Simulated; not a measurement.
**BGeH₄ (doublet): correlated methods under varied settings at a displaced geometry (v2)**

Aim: run BGeH₄ (doublet) at one geometry under a spread of methods and options, and see what each costs and gives.

The runs use an electronic-structure code, Gaussian basis; the settings change from run to run.

10 further runs of the same task are left out: 5 that didn't finish, 5 set aside as unsound or not needed.

## 1. The system

The geometry is a PBE0/def2-TZVP stationary point (not a proven minimum) with its atoms shifted at random (size 0.100 Å). No spin-orbit coupling is included. The filled d shell of Ge may be among the frozen orbitals whatever the setting's name suggests; the logs give the count.

6 atoms, charge 0, spin multiplicity 2.

Atoms are counted from 1 here; the program's logs count them from 0.

Bond lengths: Ge1–B2 1.969 Å, Ge1–H3 1.521 Å, Ge1–H4 1.613 Å, B2–H5 1.153 Å, B2–H6 1.318 Å. Angles: B2–Ge1–H3 125.0°, B2–Ge1–H4 124.3°, H3–Ge1–H4 110.0°, Ge1–B2–H5 125.5°, Ge1–B2–H6 118.6°, H5–B2–H6 113.5°.

## 2. CCSD(T)/cc-pVDZ

File in.yaml:

```yaml
crystal:
  periodic: [false, false, false]
  atoms:
    - {symbol: Ge, position_ang: [0.022406, 0.002191, 0.282265]}
    - {symbol: B, position_ang: [-0.142468, 0.010565, -1.679698]}
    - {symbol: H, position_ang: [-0.065848, 1.233399, 1.170326]}
    - {symbol: H, position_ang: [0.017261, -1.332386, 1.188540]}
    - {symbol: H, position_ang: [-0.085798, 0.946108, -2.351956]}
    - {symbol: H, position_ang: [0.047732, -1.118367, -2.332990]}
basis:
  gaussian: {orbitals: cc-pVDZ}
magnetization: {spin_polarized: false, initial_magnetization: 1}
hamiltonian: {xc: {name: B3LYP}}
correlation: {method: ccsd_t, electrons: outside_noble_gas}
scf: {omitted_lower_state_checks: [cluster_reference]}
```

Launch:

```bash
> dft run in.yaml --threads 1 --pin off --events-out ev --progress --plain --max-ram 2393MiB
```

Log, cut to the lines that bear on the results:

```text
Functional definition: B3LYP
  name "B3LYP"
  cite "Stephens, Devlin, Chabalowski & Frisch, J. Phys. Chem. 98, 11623 (1994) doi:10.1021/j100096a001"
  cite "Becke, Phys. Rev. A 38, 3098 (1988) doi:10.1103/PhysRevA.38.3098"
  cite "Lee, Yang & Parr, Phys. Rev. B 37, 785 (1988) doi:10.1103/PhysRevB.37.785"
  cite "Vosko, Wilk & Nusair, Can. J. Phys. 58, 1200 (1980) doi:10.1139/p80-159"
[...]
630 factors; integrals over basis functions are off by at most 1.2e-3 eV
[...]
mean field -57258.09977716 eV, -2104.1963558767 hartree, gradient 4.9e-6 eV, S^2 0.750000; 0 other end points of the search recorded, 0 dependent functions left out
15 core orbitals not correlated: weight in the atoms' cores, before any rotation towards them, 0.999 or more for the frozen orbitals, at most 0.000 for the correlated occupied ones
reference -57205.31917485 eV, -2102.2567045177 hartree; 6, 5 occupied and 40, 41 virtual orbitals, 630 factors
second order -4.89114074 eV of doubles, -0.24980692 eV of singles
cycle   1  -5.81119694 eV  change   -6.7e-1 eV  update   6.0e-2
[...]
cycle  10  -6.06082614 eV  change   -6.8e-7 eV  update   7.0e-6
perturbative correction -0.16162788 eV, -0.0059397149 hartree
Total energy: -57211.54162887 eV, -2102.4853754851 hartree
Checks for a lower state left out: cluster_reference
```

It took 3.7 s on 1 thread of Arm Neoverse V1, shared host.

From the report: correlation -6.2225 eV; T1 0.020; largest double amplitude 0.04. The orbitals are Kohn-Sham ones, so correlation energy and T1 don't compare with those on Hartree-Fock orbitals.

## 3. CCSD(T)/cc-pVDZ

Edit in.yaml of step 2 so:

```diff
@@ -11,5 +11,5 @@
   gaussian: {orbitals: cc-pVDZ}
-magnetization: {spin_polarized: false, initial_magnetization: 1}
-hamiltonian: {xc: {name: B3LYP}}
+magnetization: {spin_polarized: true, initial_magnetization: 1}
+hamiltonian: {xc: {name: r2SCAN}}
 correlation: {method: ccsd_t, electrons: outside_noble_gas}
-scf: {omitted_lower_state_checks: [cluster_reference]}
+scf: {lower_state_search: off}
```

Launched as before.

Log, cut to the lines that bear on the results:

```text
Functional definition: r2SCAN
  name "r2SCAN"
  cite "Furness, Kaplan, Ning, Perdew & Sun, J. Phys. Chem. Lett. 11, 8208 (2020) doi:10.1021/acs.jpclett.0c02405"
  cite "Furness, Kaplan, Ning, Perdew & Sun, J. Phys. Chem. Lett. 11, 9248 (2020) doi:10.1021/acs.jpclett.0c03077"
  parent r2scan
[...]
630 factors; integrals over basis functions are off by at most 1.2e-3 eV
[...]
mean field -57255.76152599 eV, -2104.1104267312 hartree, gradient 5.6e-6 eV, S^2 0.755646; 0 other end points of the search recorded, 0 dependent functions left out
15 core orbitals not correlated: weight in the atoms' cores, before any rotation towards them, 0.999 or more for the frozen orbitals, at most 0.000 for the correlated occupied ones
reference -57205.28538667 eV, -2102.2554628249 hartree; 6, 5 occupied and 40, 41 virtual orbitals, 630 factors
second order -4.88212690 eV of doubles, -0.25744087 eV of singles
cycle   1  -5.80446883 eV  change   -6.7e-1 eV  update   6.0e-2
[...]
cycle  10  -6.05707569 eV  change   -7.5e-7 eV  update   1.1e-5
perturbative correction -0.16122944 eV, -0.0059250725 hartree
Total energy: -57211.50369180 eV, -2102.4839813234 hartree
Checks for a lower state left out: stability, starts, cluster_reference, orbital_swaps, neighbouring_geometries, increment
```

Run time: 4 s. Hardware: 1 thread of Arm Neoverse V1, shared host.

From the report: ⟨S²⟩ of the determinant 0.756 (pure doublet: 0.75); correlation -6.2183 eV; T1 0.020; largest double amplitude 0.04. The orbitals are Kohn-Sham ones, so correlation energy and T1 don't compare with those on Hartree-Fock orbitals.

## 4. MP2 on UHF/cc-pVDZ

Edit in.yaml of step 3 so:

```diff
@@ -12,4 +12,3 @@
 magnetization: {spin_polarized: true, initial_magnetization: 1}
-hamiltonian: {xc: {name: r2SCAN}}
-correlation: {method: ccsd_t, electrons: outside_noble_gas}
-scf: {lower_state_search: off}
+correlation: {method: mp2, electrons: outside_noble_gas}
+output: {forces: true}
```

Launched as before.

Log, cut to the lines that bear on the results:

```text
Functional definition: HF
  name "HF"
  cite "Fock, Z. Phys. 61, 126 (1930) doi:10.1007/BF01340294"
  parent pbe
[...]
630 factors; integrals over basis functions are off by at most 1.2e-3 eV
[...]
mean field -57205.86009513 eV, -2102.2765829714 hartree, gradient 1.6e-6 eV, S^2 0.760912; 0 other end points of the search recorded, 0 dependent functions left out
15 core orbitals not correlated: weight in the atoms' cores, before any rotation towards them, 0.999 or more for the frozen orbitals, at most 0.000 for the correlated occupied ones
reference -57205.86009513 eV, -2102.2765829714 hartree; 6, 5 occupied and 40, 41 virtual orbitals, 630 factors
second order -4.62966160 eV of doubles, -0.00000000 eV of singles
[...]
Total energy: -57210.48975673 eV, -2102.4467198971 hartree
Atom 0 at     0.022406     0.002191     0.282265 Å, force    -0.189046    -1.113816     0.864073 eV/Å
Atom 1 at    -0.142468     0.010565    -1.679698 Å, force     0.981522    -3.054659    -1.012186 eV/Å
Atom 2 at    -0.065848     1.233399     1.170326 Å, force    -0.002454     0.233904     0.197404 eV/Å
Atom 3 at     0.017261    -1.332386     1.188540 Å, force     0.028365     0.970012    -0.691752 eV/Å
Atom 4 at    -0.085798     0.946108    -2.351956 Å, force    -0.249678     1.379032    -0.550810 eV/Å
Atom 5 at     0.047732    -1.118367    -2.332990 Å, force    -0.568708     1.585526     1.193271 eV/Å
Dipole moment:    -0.005160     0.057050     0.211452 e Å
```

Run time: 1.9 s. Hardware: 1 thread of Arm Neoverse V1, shared host.

From the report: ⟨S²⟩ of the determinant 0.761 (pure doublet: 0.75).

## 5. HF/6-31G

Edit in.yaml of step 4 so:

```diff
@@ -10,5 +10,5 @@
 basis:
-  gaussian: {orbitals: cc-pVDZ}
-magnetization: {spin_polarized: true, initial_magnetization: 1}
-correlation: {method: mp2, electrons: outside_noble_gas}
-output: {forces: true}
+  gaussian: {orbitals: 6-31G}
+magnetization: {spin_polarized: false, initial_magnetization: 1}
+hamiltonian: {xc: hf, pseudopotentials: {relativity: none}}
+output: {orbitals: {seedname: orbitals}}
```

Launched as before.

Log:

```text
Functional definition: HF
  name "HF"
  cite "Fock, Z. Phys. 61, 126 (1930) doi:10.1007/BF01340294"
  parent pbe
  exchange = exact_x
  correlation = 0
504 factors; integrals over basis functions are off by at most 4.6e-4 eV
mean field evaluation 1: about -57196.0655 eV, gradient 1.2e1 eV
mean field evaluation 2: about -57196.0650 eV, gradient 1.2e1 eV
mean field evaluation 4: about -57196.8245 eV, gradient 2.0e0 eV
mean field evaluation 8: about -57196.8496 eV, gradient 4.1e-3 eV
mean field -57196.84959003 eV, -2101.9454530165 hartree, gradient 1.5e-5 eV, S^2 0.750000; 0 other end points of the search recorded, 0 dependent functions left out
reference -57196.84959003 eV, -2101.9454530165 hartree; 21, 20 occupied and 25, 26 virtual orbitals, 504 factors
Total energy: -57196.84959003 eV, -2101.9454530165 hartree
```

Wall time 0.54 s (1 thread of Arm Neoverse V1, shared host).

## 6. CCSD on ROHF/6-31G

Edit in.yaml of step 5 so:

```diff
@@ -12,3 +12,3 @@
 magnetization: {spin_polarized: false, initial_magnetization: 1}
-hamiltonian: {xc: hf, pseudopotentials: {relativity: none}}
-output: {orbitals: {seedname: orbitals}}
+correlation: {method: ccsd, electrons: outside_noble_gas}
+scf: {lower_state_search: full}
```

The command is unchanged.

Log, cut to the lines that bear on the results:

```text
Functional definition: HF
  name "HF"
  cite "Fock, Z. Phys. 61, 126 (1930) doi:10.1007/BF01340294"
  parent pbe
[...]
504 factors; integrals over basis functions are off by at most 4.6e-4 eV
[...]
mean field -57196.84959003 eV, -2101.9454530165 hartree, gradient 5.0e-6 eV, S^2 0.750000; 5 other end points of the search recorded, 0 dependent functions left out
15 core orbitals not correlated: weight in the atoms' cores, before any rotation towards them, 0.998 or more for the frozen orbitals, at most 0.001 for the correlated occupied ones
reference -57196.84959003 eV, -2101.9454530165 hartree; 6, 5 occupied and 25, 26 virtual orbitals, 504 factors
second order -2.76270754 eV of doubles, -0.02484609 eV of singles
cycle   1  -3.35692218 eV  change   -5.7e-1 eV  update   6.7e-2
[...]
cycle  11  -3.64076847 eV  change   -2.5e-6 eV  update   7.3e-6
Total energy: -57200.49035850 eV, -2102.0792487899 hartree
```

It took 1.7 s on 1 thread of Arm Neoverse V1, shared host.

From the report: correlation -3.6408 eV; T1 0.019; largest double amplitude 0.04.

## 7. BCCD(T) on UHF/cc-pVDZ

Edit in.yaml of step 6 so:

```diff
@@ -10,5 +10,4 @@
 basis:
-  gaussian: {orbitals: 6-31G}
-magnetization: {spin_polarized: false, initial_magnetization: 1}
-correlation: {method: ccsd, electrons: outside_noble_gas}
-scf: {lower_state_search: full}
+  gaussian: {orbitals: cc-pVDZ}
+magnetization: {spin_polarized: true, initial_magnetization: 1}
+correlation: {method: bccd_t, electrons: outside_noble_gas}
```

Same command.

Log, cut to the lines that bear on the results:

```text
Functional definition: HF
  name "HF"
  cite "Fock, Z. Phys. 61, 126 (1930) doi:10.1007/BF01340294"
  parent pbe
[...]
630 factors; integrals over basis functions are off by at most 1.2e-3 eV
[...]
mean field -57205.86009513 eV, -2102.2765829714 hartree, gradient 1.6e-6 eV, S^2 0.760912; 0 other end points of the search recorded, 0 dependent functions left out
15 core orbitals not correlated: weight in the atoms' cores, before any rotation towards them, 0.999 or more for the frozen orbitals, at most 0.000 for the correlated occupied ones
reference -57205.86009513 eV, -2102.2765829714 hartree; 6, 5 occupied and 40, 41 virtual orbitals, 630 factors
second order -4.62966160 eV of doubles, -0.00000000 eV of singles
cycle   1  -5.43069170 eV  change   -8.0e-1 eV  update   6.9e-2
[...]
cycle  11  -5.71437049 eV  change   -1.7e-6 eV  update   1.2e-5
perturbative correction -0.15379533 eV, -0.0056518741 hartree
Total energy: -57211.72826095 eV, -2102.4922340878 hartree
```

Run time: 2.8 s. Hardware: 1 thread of Arm Neoverse V1, shared host.

From the report: ⟨S²⟩ of the determinant 0.761 (pure doublet: 0.75); correlation -5.8682 eV; largest double amplitude 0.04.

## 8. BCCD on ROHF/cc-pVDZ

Edit in.yaml of step 7 so:

```diff
@@ -11,3 +11,4 @@
   gaussian: {orbitals: cc-pVDZ}
-magnetization: {spin_polarized: true, initial_magnetization: 1}
-correlation: {method: bccd_t, electrons: outside_noble_gas}
+magnetization: {spin_polarized: false, initial_magnetization: 1}
+correlation: {method: bccd, electrons: outside_noble_gas}
+scf: {omitted_lower_state_checks: [cluster_reference]}
```

Same command.

Log, cut to the lines that bear on the results:

```text
Functional definition: HF
  name "HF"
  cite "Fock, Z. Phys. 61, 126 (1930) doi:10.1007/BF01340294"
  parent pbe
[...]
630 factors; integrals over basis functions are off by at most 1.2e-3 eV
[...]
mean field -57205.78681249 eV, -2102.2738898839 hartree, gradient 3.3e-6 eV, S^2 0.750000; 0 other end points of the search recorded, 0 dependent functions left out
15 core orbitals not correlated: weight in the atoms' cores, before any rotation towards them, 0.999 or more for the frozen orbitals, at most 0.000 for the correlated occupied ones
reference -57205.78681249 eV, -2102.2738898839 hartree; 6, 5 occupied and 40, 41 virtual orbitals, 630 factors
second order -4.67282403 eV of doubles, -0.03928389 eV of singles
cycle   1  -5.51214645 eV  change   -8.0e-1 eV  update   6.7e-2
[...]
cycle  11  -5.78548388 eV  change   -2.2e-6 eV  update   1.3e-5
Total energy: -57211.57229636 eV, -2102.4865024949 hartree
Checks for a lower state left out: cluster_reference
```

It took 2 s on 1 thread of Arm Neoverse V1, shared host.

From the report: correlation -5.7855 eV; largest double amplitude 0.04.

## 9. CCSDT(Q)/B on ROHF/6-31G

Edit in.yaml of step 8 so:

```diff
@@ -10,5 +10,5 @@
 basis:
-  gaussian: {orbitals: cc-pVDZ}
+  gaussian: {orbitals: 6-31G}
 magnetization: {spin_polarized: false, initial_magnetization: 1}
-correlation: {method: bccd, electrons: outside_noble_gas}
-scf: {omitted_lower_state_checks: [cluster_reference]}
+correlation: {method: ccsdt_q_b, electrons: outside_noble_gas}
+scf: {lower_state_search: full}
```

The command is unchanged.

Log, cut to the lines that bear on the results:

```text
Functional definition: HF
  name "HF"
  cite "Fock, Z. Phys. 61, 126 (1930) doi:10.1007/BF01340294"
  parent pbe
[...]
880 factors; integrals over basis functions are off by at most 1.5e-7 eV
[...]
mean field -57196.84989370 eV, -2101.9454641763 hartree, gradient 1.9e-6 eV, S^2 0.750000; 5 other end points of the search recorded, 0 dependent functions left out
15 core orbitals not correlated: weight in the atoms' cores, before any rotation towards them, 0.998 or more for the frozen orbitals, at most 0.001 for the correlated occupied ones
reference -57196.84989370 eV, -2101.9454641763 hartree; 6, 5 occupied and 25, 26 virtual orbitals, 880 factors
second order -2.76275855 eV of doubles, -0.02484418 eV of singles
cycle   1  -3.35694427 eV  change   -5.7e-1 eV  update   7.1e-2
[...]
cycle  16  -3.73954691 eV  change    1.0e-6 eV  update   4.1e-7
perturbative correction -0.00170889 eV, -0.0000628005 hartree
Total energy: -57200.59114950 eV, -2102.0829527910 hartree
```

It took 16 s on 1 thread of Arm Neoverse V1, shared host; peak memory 0.27 GiB.

From the report: correlation -3.7413 eV; T1 0.019; largest double amplitude 0.04.

## 10. BCCD(T) on ROHF/cc-pVDZ

Edit in.yaml of step 9 so:

```diff
@@ -10,5 +10,5 @@
 basis:
-  gaussian: {orbitals: 6-31G}
+  gaussian: {orbitals: cc-pVDZ, point_charges: [{charge: -1.00, position_ang: [2.591, -0.142, -0.009]}]}
 magnetization: {spin_polarized: false, initial_magnetization: 1}
-correlation: {method: ccsdt_q_b, electrons: outside_noble_gas}
+correlation: {method: bccd_t, electrons: outside_noble_gas, diis_vectors: 12}
 scf: {lower_state_search: full}
```

Launched as before.

Log, cut to the lines that bear on the results:

```text
Functional definition: HF
  name "HF"
  cite "Fock, Z. Phys. 61, 126 (1930) doi:10.1007/BF01340294"
  parent pbe
[...]
630 factors; integrals over basis functions are off by at most 1.2e-3 eV
[...]
mean field -57206.79134710 eV, -2102.3108058500 hartree, gradient 1.6e-6 eV, S^2 0.750000; 5 other end points of the search recorded, 0 dependent functions left out
15 core orbitals not correlated: weight in the atoms' cores, before any rotation towards them, 0.999 or more for the frozen orbitals, at most 0.000 for the correlated occupied ones
reference -57206.79134710 eV, -2102.3108058500 hartree; 6, 5 occupied and 40, 41 virtual orbitals, 630 factors
second order -4.72184763 eV of doubles, -0.03240455 eV of singles
cycle   1  -5.54630494 eV  change   -7.9e-1 eV  update   6.6e-2
[...]
cycle  10  -5.81338385 eV  change    5.4e-6 eV  update   1.1e-5
perturbative correction -0.15595289 eV, -0.0057311629 hartree
Total energy: -57212.76068384 eV, -2102.5301749289 hartree
```

Wall time 4 s (1 thread of Arm Neoverse V1, shared host).

From the report: correlation -5.9693 eV; largest double amplitude 0.03.

## 11. All runs side by side

Where basis and cores are those of an earlier UCCSDT(Q)/cc-pVDZ run (-57211.7638 eV), and the state is the same kind, the miss against it is given.

```tsv
level	correlated	functions	energy (eV)	from UCCSDT(Q) (meV)	time
CCSD(T)/cc-pVDZ (on B3LYP orbitals)	outside noble gas	61	-57211.5416	222.2	3.7 s
CCSD(T)/cc-pVDZ (on r2SCAN orbitals)	outside noble gas	61	-57211.5037	260.1	4 s
MP2 on UHF/cc-pVDZ	outside noble gas	61	-57210.4898	1274.0	1.9 s
HF/6-31G		46	-57196.8496		0.54 s
CCSD on ROHF/6-31G	outside noble gas	46	-57200.4904		1.7 s
BCCD(T) on UHF/cc-pVDZ	outside noble gas	61	-57211.7283	35.5	2.8 s
BCCD on ROHF/cc-pVDZ	outside noble gas	61	-57211.5723	191.5	2 s
CCSDT(Q)/B on ROHF/6-31G	outside noble gas	46	-57200.5911		16 s
BCCD(T) on ROHF/cc-pVDZ (beside a point charge)	outside noble gas	61	-57212.7607		4 s
```

## 12. What came out

| quantity | value |
| --- | --- |
| runs | 9 |
| quickest | HF/6-31G, 0.54 s |
| slowest | CCSDT(Q)/B on ROHF/6-31G, 16 s |

Total energies in different bases, with other cores or another treatment of relativity can't be set against each other. CCSDT(Q)/B on ROHF/6-31G took 30 times as long as HF/6-31G; the jobs differ in more than the method. Among the correlated runs with a miss given, it spans +36 to +1274 meV. Cores frozen from Kohn-Sham orbitals shift the total energy.
